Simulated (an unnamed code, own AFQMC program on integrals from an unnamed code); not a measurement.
**BGeH (triplet): quantum Monte Carlo beside coupled cluster at angle Ge1–B2–H3 = 139.2°, cc-pVDZ**

How near does AFQMC come to the top of the ladder for BGeH (triplet)?

Computed with the unnamed code, Gaussian basis, and an in-house AFQMC program on its integrals; all values are calculated. Level: cc-pVDZ, frozen cores.

To be run: PBE (unrestricted); r2SCAN (unrestricted); PBE0 (unrestricted); B3LYP (unrestricted); wB97M-V (unrestricted); B2PLYP (unrestricted); CCSD(T) on ROHF; CCSDT(Q) on ROHF; Phaseless AFQMC, CISD trial on ROHF; Phaseless AFQMC, CISD trial on ROHF; Phaseless AFQMC, CISD trial on ROHF; CCSD(T) on UHF; CCSDT(Q) on UHF; Phaseless AFQMC, CISD trial on UHF; Phaseless AFQMC, CISD trial on UHF; Phaseless AFQMC, CISD trial on UHF.

8 further runs of the same task are left out: 8 that didn't finish.

### Step 1. The geometry

The geometry derives from a PBE0/def2-TZVP stationary point (not a proven minimum). One angle is set to the value named; bond lengths are kept. No spin-orbit coupling is included. The filled d shell of Ge may be among the frozen orbitals whatever the setting's name suggests; the logs give the count.

3 atoms, charge 0, spin multiplicity 3.

Atoms are counted from 1 here; the program's logs count them from 0.

Bond lengths: Ge1–B2 1.940 Å, B2–H3 1.189 Å. Angles: Ge1–B2–H3 139.2°.

### Step 2. PBE (unrestricted)

in.yaml reads:

```yaml
crystal:
  periodic: [false, false, false]
  atoms:
    - {symbol: Ge, position_ang: [0.089701, 0.000000, 0.267788]}
    - {symbol: B, position_ang: [-0.586641, 0.000000, -1.550841]}
    - {symbol: H, position_ang: [-0.172356, 0.000000, -2.664818]}
basis:
  gaussian: {orbitals: cc-pVDZ}
magnetization: {spin_polarized: true, initial_magnetization: 2}
hamiltonian: {xc: {name: PBE}}
output: {orbitals: {seedname: orbitals}}
```

Command:

```console
dft run in.yaml --threads 1 --pin off --events-out ev --progress --plain --max-ram 1382MiB
```

The log of the run:

```text
Functional definition: PBE
  name "PBE"
  cite "Perdew, Burke & Ernzerhof, Phys. Rev. Lett. 77, 3865 (1996) doi:10.1103/PhysRevLett.77.3865"
  parent pbe
  parameter kappa = 0.804
  parameter beta = 0.06672455060314922
  exchange = pbe_x(kappa = kappa, mu = beta*pi^2/3)
  correlation = pbe_c(beta = beta)
587 factors; their error is unknown
mean field evaluation 1: about -57193.7080 eV, gradient 1.9e1 eV
mean field evaluation 2: about -57178.4814 eV, gradient 4.0e1 eV
mean field evaluation 4: about -57196.8132 eV, gradient 3.4e0 eV
mean field evaluation 8: about -57196.9239 eV, gradient 6.0e-2 eV
mean field evaluation 16: about -57196.9091 eV, gradient 6.7e-5 eV
mean field -57196.90912975 eV, -2101.9476410607 hartree, gradient 6.7e-5 eV, S^2 2.011345; 0 other end points of the search recorded, 0 dependent functions left out
reference -57196.90915709 eV, -2101.9476420657 hartree; 20, 18 occupied and 26, 28 virtual orbitals, 587 factors
Total energy: -57196.90915709 eV, -2101.9476420657 hartree
```

Wall time 0.57 s (1 thread of Intel Xeon 6975P-C (Granite Rapids), shared host).

From the report: ⟨S²⟩ of the determinant 2.011 (pure triplet: 2.00).

### Step 3. r2SCAN (unrestricted)

in.yaml: that of step 2 with these lines changed.

```diff
@@ -9,3 +9,2 @@
 magnetization: {spin_polarized: true, initial_magnetization: 2}
-hamiltonian: {xc: {name: PBE}}
-output: {orbitals: {seedname: orbitals}}
+hamiltonian: {xc: {name: r2SCAN}}
```

Same command.

The log of the run:

```text
Functional definition: r2SCAN
  name "r2SCAN"
  cite "Furness, Kaplan, Ning, Perdew & Sun, J. Phys. Chem. Lett. 11, 8208 (2020) doi:10.1021/acs.jpclett.0c02405"
  cite "Furness, Kaplan, Ning, Perdew & Sun, J. Phys. Chem. Lett. 11, 9248 (2020) doi:10.1021/acs.jpclett.0c03077"
  parent r2scan
  parameter k0 = 0.174
  parameter k1 = 0.065
  parameter a1 = 4.9479
  exchange = r2scan_x(k0 = k0, k1 = k1, a1 = a1)
  correlation = r2scan_c
587 factors; their error is unknown
mean field evaluation 1: about -57203.6708 eV, gradient 1.6e1 eV
mean field evaluation 2: about -57197.5939 eV, gradient 2.8e1 eV
mean field evaluation 4: about -57205.8210 eV, gradient 1.4e0 eV
mean field evaluation 8: about -57205.8416 eV, gradient 5.8e-2 eV
mean field evaluation 16: about -57205.8268 eV, gradient 3.8e-4 eV
mean field -57205.82677653 eV, -2102.2753585353 hartree, gradient 2.6e-5 eV, S^2 2.031309; 0 other end points of the search recorded, 0 dependent functions left out
reference -57205.82678591 eV, -2102.2753588801 hartree; 20, 18 occupied and 26, 28 virtual orbitals, 587 factors
Total energy: -57205.82678591 eV, -2102.2753588801 hartree
```

Wall time 1.7 s (1 thread of Intel Xeon 6975P-C (Granite Rapids), shared host).

From the report: ⟨S²⟩ of the determinant 2.031 (pure triplet: 2.00).

### Step 4. PBE0 (unrestricted)

in.yaml: that of step 3 with these lines changed.

```diff
@@ -9,2 +9,3 @@
 magnetization: {spin_polarized: true, initial_magnetization: 2}
-hamiltonian: {xc: {name: r2SCAN}}
+hamiltonian: {xc: {name: PBE0}}
+output: {orbitals: {seedname: orbitals}}
```

Same command.

The log of the run:

```text
Functional definition: PBE0
  name "PBE0"
  cite "Adamo & Barone, J. Chem. Phys. 110, 6158 (1999) doi:10.1063/1.478522"
  cite "Perdew, Burke & Ernzerhof, Phys. Rev. Lett. 77, 3865 (1996) doi:10.1103/PhysRevLett.77.3865"
  parent pbe
  parameter a = 0.25
  parameter kappa = 0.804
  parameter beta = 0.06672455060314922
  exchange = (1 - a)*pbe_x(kappa = kappa, mu = beta*pi^2/3) + a*exact_x
  correlation = pbe_c(beta = beta)
506 factors; integrals over basis functions are off by at most 6.6e-4 eV
mean field evaluation 1: about -57196.9149 eV, gradient 1.3e1 eV
mean field evaluation 2: about -57194.8551 eV, gradient 1.9e1 eV
mean field evaluation 4: about -57198.4475 eV, gradient 5.8e-1 eV
mean field evaluation 8: about -57198.4804 eV, gradient 8.4e-2 eV
mean field evaluation 16: about -57198.4809 eV, gradient 3.0e-4 eV
mean field -57198.48085479 eV, -2102.0054008907 hartree, gradient 3.6e-5 eV, S^2 2.020138; 0 other end points of the search recorded, 0 dependent functions left out
reference -57198.48087537 eV, -2102.0054016470 hartree; 20, 18 occupied and 26, 28 virtual orbitals, 506 factors
Total energy: -57198.48087537 eV, -2102.0054016470 hartree
```

Wall time 0.87 s (1 thread of Intel Xeon 6975P-C (Granite Rapids), shared host).

From the report: ⟨S²⟩ of the determinant 2.020 (pure triplet: 2.00).

### Step 5. B3LYP (unrestricted)

in.yaml: that of step 4 with these lines changed.

```diff
@@ -9,3 +9,2 @@
 magnetization: {spin_polarized: true, initial_magnetization: 2}
-hamiltonian: {xc: {name: PBE0}}
-output: {orbitals: {seedname: orbitals}}
+hamiltonian: {xc: {name: B3LYP}}
```

Launched as before.

The log of the run, shortened:

```text
Functional definition: B3LYP
  name "B3LYP"
  cite "Stephens, Devlin, Chabalowski & Frisch, J. Phys. Chem. 98, 11623 (1994) doi:10.1021/j100096a001"
  cite "Becke, Phys. Rev. A 38, 3098 (1988) doi:10.1103/PhysRevA.38.3098"
  cite "Lee, Yang & Parr, Phys. Rev. B 37, 785 (1988) doi:10.1103/PhysRevB.37.785"
  cite "Vosko, Wilk & Nusair, Can. J. Phys. 58, 1200 (1980) doi:10.1139/p80-159"
[...]
506 factors; integrals over basis functions are off by at most 6.6e-4 eV
[...]
mean field -57208.02306046 eV, -2102.3560704812 hartree, gradient 7.0e-5 eV, S^2 2.012270; 0 other end points of the search recorded, 0 dependent functions left out
reference -57208.02324050 eV, -2102.3560770976 hartree; 20, 18 occupied and 26, 28 virtual orbitals, 506 factors
Total energy: -57208.02324050 eV, -2102.3560770976 hartree
```

It took 0.9 s on 1 thread of Intel Xeon 6975P-C (Granite Rapids), shared host.

From the report: ⟨S²⟩ of the determinant 2.012 (pure triplet: 2.00).

### Step 6. wB97M-V (unrestricted)

in.yaml: that of step 5 with these lines changed.

```diff
@@ -9,2 +9,3 @@
 magnetization: {spin_polarized: true, initial_magnetization: 2}
-hamiltonian: {xc: {name: B3LYP}}
+hamiltonian: {xc: {name: wB97M-V}}
+output: {orbitals: {seedname: orbitals}}
```

Launched as before.

The log of the run, shortened:

```text
Functional definition: wB97M-V
  name "wB97M-V"
  cite "Mardirossian & Head-Gordon, J. Chem. Phys. 144, 214110 (2016) doi:10.1063/1.4952647"
  cite "Becke, J. Chem. Phys. 107, 8554 (1997) doi:10.1063/1.475007"
  cite "Vydrov & Van Voorhis, J. Chem. Phys. 133, 244103 (2010) doi:10.1063/1.3521275"
  # Of w^i u^j: cxij and so on, Table III.
[...]
  gx(w, u) = 1 - cx + cx01*u + cx10*w
  gss(w, u) = css00 + css04*u^4 + css10*w + css20*w^2 + css43*w^4*u^3
  gos(w, u) = cos00 + cos10*w + (cos20 + cos21*u)*w^2 + (cos60 + cos61*u)*w^6
[...]
      + integral(e_c_pw_mod_opposite_spin*gos(b97_w_opposite, b97_u_opposite)) + vv10(b, c)
506 factors; integrals over basis functions are off by at most 6.6e-4 eV
148 factors; integrals over basis functions are off by at most 9.0e-6 eV
[...]
mean field -57203.04984384 eV, -2102.1733081415 hartree, gradient 5.1e-5 eV, S^2 2.013215; 0 other end points of the search recorded, 0 dependent functions left out
reference -57203.04987298 eV, -2102.1733092123 hartree; 20, 18 occupied and 26, 28 virtual orbitals, 506 factors
Total energy: -57203.04987298 eV, -2102.1733092123 hartree
```

It took 3.2 s on 1 thread of Intel Xeon 6975P-C (Granite Rapids), shared host.

From the report: ⟨S²⟩ of the determinant 2.013 (pure triplet: 2.00).

### Step 7. B2PLYP (unrestricted)

in.yaml: that of step 6 with these lines changed.

```diff
@@ -9,3 +9,3 @@
 magnetization: {spin_polarized: true, initial_magnetization: 2}
-hamiltonian: {xc: {name: wB97M-V}}
-output: {orbitals: {seedname: orbitals}}
+hamiltonian: {xc: {name: B2PLYP}}
+correlation: {electrons: outside_noble_gas}
```

Launched as before.

The log of the run, shortened:

```text
Functional definition: B2PLYP
  name "B2PLYP"
  cite "Grimme, J. Chem. Phys. 124, 034108 (2006) doi:10.1063/1.2148954"
  cite "Becke, Phys. Rev. A 38, 3098 (1988) doi:10.1103/PhysRevA.38.3098"
  cite "Lee, Yang & Parr, Phys. Rev. B 37, 785 (1988) doi:10.1103/PhysRevB.37.785"
[...]
506 factors; integrals over basis functions are off by at most 6.6e-4 eV
[...]
mean field -57193.17178788 eV, -2101.8102962804 hartree, gradient 5.0e-6 eV, S^2 2.030842; 0 other end points of the search recorded, 0 dependent functions left out
15 core orbitals not correlated: weight in the atoms' cores, before any rotation towards them, 0.999 or more for the frozen orbitals, at most 0.000 for the correlated occupied ones
reference -57193.17190325 eV, -2101.8103005200 hartree; 5, 3 occupied and 26, 28 virtual orbitals, 506 factors
second order -4.41953644 eV of doubles, -0.00000000 eV of singles
Total energy: -57194.36517808 eV, -2101.8541525615 hartree
```

It took 1 s on 1 thread of Intel Xeon 6975P-C (Granite Rapids), shared host.

From the report: ⟨S²⟩ of the determinant 2.031 (pure triplet: 2.00).

### Step 8. CCSD(T) on ROHF

in.yaml: that of step 7 with these lines changed.

```diff
@@ -8,4 +8,3 @@
   gaussian: {orbitals: cc-pVDZ}
-magnetization: {spin_polarized: true, initial_magnetization: 2}
-hamiltonian: {xc: {name: B2PLYP}}
-correlation: {electrons: outside_noble_gas}
+magnetization: {spin_polarized: false, initial_magnetization: 2}
+correlation: {method: ccsd_t, electrons: outside_noble_gas, hamiltonian_folder: ham}
```

Same command.

The log of the run, shortened:

```text
Functional definition: HF
  name "HF"
  cite "Fock, Z. Phys. 61, 126 (1930) doi:10.1007/BF01340294"
  parent pbe
[...]
506 factors; integrals over basis functions are off by at most 6.6e-4 eV
[...]
mean field -57157.55521353 eV, -2100.5014113150 hartree, gradient 1.2e-6 eV, S^2 2.000000; 8 other end points of the search recorded, 0 dependent functions left out
[...]
determinant -57157.55521353 eV, -2100.5014113150 hartree, with singles and doubles -57161.92353263 eV, -2100.6619440807 hartree
determinant -57155.54235845 eV, -2100.4274402551 hartree, with singles and doubles -57159.48205649 eV, -2100.5722214875 hartree
determinant -57155.39198903 eV, -2100.4219142809 hartree, with singles and doubles -57160.15573032 eV, -2100.5969785442 hartree
determinant -57154.83318061 eV, -2100.4013784502 hartree, with singles and doubles -57158.93419091 eV, -2100.5520877989 hartree
15 core orbitals not correlated: weight in the atoms' cores, before any rotation towards them, 0.999 or more for the frozen orbitals, at most 0.000 for the correlated occupied ones
reference -57157.55521353 eV, -2100.5014113150 hartree; 5, 3 occupied and 26, 28 virtual orbitals, 506 factors
second order -3.47176617 eV of doubles, -0.06221081 eV of singles
cycle   1  -4.36883798 eV  change   -5.2e-4 eV  update   3.5e-3
[...]
cycle  10  -4.37230981 eV  change   -6.8e-6 eV  update   4.6e-6
perturbative correction -0.17158791 eV, -0.0063057394 hartree
Total energy: -57162.09911126 eV, -2100.6683964763 hartree
```

It took 2.1 s on 1 thread of Intel Xeon 6975P-C (Granite Rapids), shared host.

From the report: correlation -4.5439 eV; T1 0.043; largest double amplitude 0.09.

This run also writes the integrals to the folder ham.

### Step 9. CCSDT(Q) on ROHF

in.yaml: that of step 8 with these lines changed.

```diff
@@ -9,2 +9,2 @@
 magnetization: {spin_polarized: false, initial_magnetization: 2}
-correlation: {method: ccsd_t, electrons: outside_noble_gas, hamiltonian_folder: ham}
+correlation: {method: ccsdt_q, electrons: outside_noble_gas}
```

Same command.

The log of the run, shortened:

```text
Functional definition: HF
  name "HF"
  cite "Fock, Z. Phys. 61, 126 (1930) doi:10.1007/BF01340294"
  parent pbe
[...]
866 factors; integrals over basis functions are off by at most 1.6e-7 eV
[...]
mean field -57157.55525459 eV, -2100.5014128236 hartree, gradient 1.6e-6 eV, S^2 2.000000; 8 other end points of the search recorded, 0 dependent functions left out
[...]
determinant -57157.55525459 eV, -2100.5014128236 hartree, with singles and doubles -57161.92357243 eV, -2100.6619455434 hartree
determinant -57155.54239487 eV, -2100.4274415935 hartree, with singles and doubles -57159.48209976 eV, -2100.5722230777 hartree
determinant -57155.39203209 eV, -2100.4219158630 hartree, with singles and doubles -57160.15577300 eV, -2100.5969801125 hartree
determinant -57154.83322614 eV, -2100.4013801233 hartree, with singles and doubles -57158.93417645 eV, -2100.5520872676 hartree
15 core orbitals not correlated: weight in the atoms' cores, before any rotation towards them, 0.999 or more for the frozen orbitals, at most 0.000 for the correlated occupied ones
reference -57157.55525459 eV, -2100.5014128236 hartree; 5, 3 occupied and 26, 28 virtual orbitals, 866 factors
second order -3.47177389 eV of doubles, -0.06221058 eV of singles
cycle   1  -4.10538459 eV  change   -5.7e-1 eV  update   8.2e-2
[...]
cycle  20  -4.58627123 eV  change    3.9e-7 eV  update   9.0e-7
perturbative correction -0.01142516 eV, -0.0004198669 hartree
Total energy: -57162.15295098 eV, -2100.6703750495 hartree
```

It took 8 s on 1 thread of Intel Xeon 6975P-C (Granite Rapids), shared host; peak memory 0.25 GiB.

From the report: correlation -4.5977 eV; T1 0.047; largest double amplitude 0.10.

### Step 10. Phaseless AFQMC, CISD trial on ROHF

It reads the integrals that the CCSD(T) run on this determinant wrote.

Command:

```console
afqmc ham --method phaseless --trial cisd --walkers 60 --populations 1 --least-time 40 --time-step 0.005 --steps-per-block 50 --equilibration-blocks 28 --max-blocks 300 --target-error 0.00034 --factor-cut 1e-05 --start spin_pure --seed 8769 --release-times 0.24,0.51,0.99,1.62,2.4 --release-step 0.03 --release-every 4 --taylor-order 6
```

The log of the run:

```text
orbitals 31  electrons 5 3  factors 238 of 506
reference energy -2100.50141131 Eh
CCSD correlation -0.16067949 Eh in 16 cycles, weight of the determinant in the CISD state 0.8634
energy of the start -2100.662089 Eh
 block  time / (1/Eh)  mean weight  energy / Eh
     1     0.250  0.9999  -2100.660613
     2     0.500  0.9997  -2100.661843
     3     0.750  0.9993  -2100.662113
     4     1.000  1.0006  -2100.665863
     5     1.250  0.9995  -2100.663435
     6     1.500  1.0013  -2100.664005
     7     1.750  1.0000  -2100.664890
     8     2.000  0.9984  -2100.667492
     9     2.250  1.0001  -2100.665961
    10     2.500  0.9989  -2100.665926
    17     4.250  1.0003  -2100.666949
    25     6.250  0.9991  -2100.665933
    33     8.250  1.0004  -2100.666801
    41    10.250  0.9983  -2100.663124
    49    12.250  0.9985  -2100.667819
    57    14.250  1.0026  -2100.665833
    65    16.250  1.0009  -2100.670893
    73    18.250  1.0012  -2100.668376
    81    20.250  0.9999  -2100.673702
    89    22.250  1.0002  -2100.666944
    97    24.250  1.0025  -2100.669224
   105    26.250  0.9985  -2100.665619
   113    28.250  0.9991  -2100.677869
   121    30.250  0.9997  -2100.670624
   129    32.250  1.0002  -2100.668866
   137    34.250  0.9984  -2100.667855
   145    36.250  0.9983  -2100.667278
   153    38.250  0.9991  -2100.665628
   161    40.250  1.0000  -2100.667011
   169    42.250  0.9988  -2100.671073
   177    44.250  1.0020  -2100.666418
   185    46.250  0.9992  -2100.673295
   193    48.250  0.9997  -2100.665269
   201    50.250  1.0000  -2100.666870
   209    52.250  1.0008  -2100.670270
   217    54.250  0.9980  -2100.682141
   225    56.250  1.0026  -2100.676866
   233    58.250  1.0008  -2100.674206
   241    60.250  0.9997  -2100.672766
   249    62.250  1.0002  -2100.670874
   257    64.250  1.0002  -2100.670131
   265    66.250  1.0014  -2100.665524
   273    68.250  0.9982  -2100.666278
   281    70.250  0.9994  -2100.667159
   289    72.250  0.9996  -2100.670251
   297    74.250  0.9981  -2100.671436
   305    76.250  0.9999  -2100.667732
   313    78.250  0.9996  -2100.669180
   321    80.250  1.0002  -2100.664668
blocks merged  error / Eh  count
     1  0.000196  300
     2  0.000249  150
     4  0.000298  75
     8  0.000363  37
    16  0.000325  18
    32  0.000331  9
released: time / (1/Eh)  energy / Eh  error  mean overlap
  0.24  -2100.669485  0.000426  1.0106
  0.51  -2100.670010  0.000379  1.0078
  0.99  -2100.670865  0.000467  0.9905
  1.62  -2100.670775  0.000375  0.9961
  2.40  -2100.670370  0.000436  1.0099
energy -2100.668979 +/- 0.000363 Eh
```

Energy -57162.1150 ± 0.0099 eV. Caveats: constraint bias not in the error.

### Step 11. Phaseless AFQMC, CISD trial on ROHF (settings varied)

It reads the integrals that the CCSD(T) run on this determinant wrote.

Command:

```console
afqmc ham --method phaseless --trial cisd --walkers 40 --populations 1 --least-time 40 --time-step 0.0025 --steps-per-block 10 --equilibration-blocks 240 --max-blocks 2400 --target-error 0.00068 --factor-cut 0.001 --start spin_pure --seed 7 --taylor-order 6
```

The log of the run:

```text
orbitals 31  electrons 5 3  factors 156 of 506
reference energy -2100.50141131 Eh
CCSD correlation -0.16067179 Eh in 16 cycles, weight of the determinant in the CISD state 0.8634
energy of the start -2100.662082 Eh
 block  time / (1/Eh)  mean weight  energy / Eh
     1     0.025  1.0000  -2100.661719
     2     0.050  1.0001  -2100.661434
     3     0.075  0.9993  -2100.661245
     4     0.100  1.0000  -2100.661025
     5     0.125  1.0010  -2100.660938
     6     0.150  0.9995  -2100.660773
     7     0.175  1.0007  -2100.660641
     8     0.200  1.0003  -2100.660671
     9     0.225  0.9993  -2100.660471
    10     0.250  0.9999  -2100.660463
    47     1.175  0.9999  -2100.667005
    93     2.325  0.9998  -2100.667167
   139     3.475  0.9993  -2100.672559
   185     4.625  1.0006  -2100.666681
   231     5.775  1.0008  -2100.666214
   277     6.925  0.9992  -2100.671977
   323     8.075  1.0006  -2100.668164
   369     9.225  0.9997  -2100.665842
   415    10.375  1.0001  -2100.668894
   461    11.525  0.9995  -2100.664629
   507    12.675  1.0001  -2100.675882
   553    13.825  0.9992  -2100.672097
   599    14.975  1.0004  -2100.665557
   645    16.125  0.9998  -2100.668308
   691    17.275  0.9994  -2100.664515
   737    18.425  1.0000  -2100.665910
   783    19.575  0.9998  -2100.670844
   829    20.725  1.0002  -2100.666409
   875    21.875  0.9998  -2100.668085
   921    23.025  1.0000  -2100.671181
   967    24.175  0.9998  -2100.670002
  1013    25.325  1.0002  -2100.665243
  1059    26.475  1.0000  -2100.669353
  1105    27.625  1.0004  -2100.668926
  1151    28.775  0.9996  -2100.667665
  1197    29.925  0.9997  -2100.670291
  1243    31.075  0.9997  -2100.670297
  1289    32.225  0.9994  -2100.668342
  1335    33.375  0.9987  -2100.665451
  1381    34.525  0.9996  -2100.664098
  1427    35.675  0.9998  -2100.676072
  1473    36.825  1.0006  -2100.673226
  1519    37.975  0.9998  -2100.673065
  1565    39.125  1.0000  -2100.672225
  1611    40.275  1.0005  -2100.674100
  1657    41.425  0.9996  -2100.673814
  1703    42.575  0.9992  -2100.671108
  1749    43.725  1.0013  -2100.666581
  1795    44.875  0.9979  -2100.661682
  1841    46.025  0.9993  -2100.667633
blocks merged  error / Eh  count
     1  0.000120  1620
     2  0.000168  810
     4  0.000232  405
     8  0.000321  202
    16  0.000427  101
    32  0.000549  50
    64  0.000676  25
   128  0.000820  12
energy -2100.669267 +/- 0.000676 Eh
```

Energy -57162.1228 ± 0.0184 eV. Caveats: constraint bias not in the error. The error still grows with block length (0.0149 to 0.0223 eV), so the bar may be too small.

(Continued in part 2 of 2.)
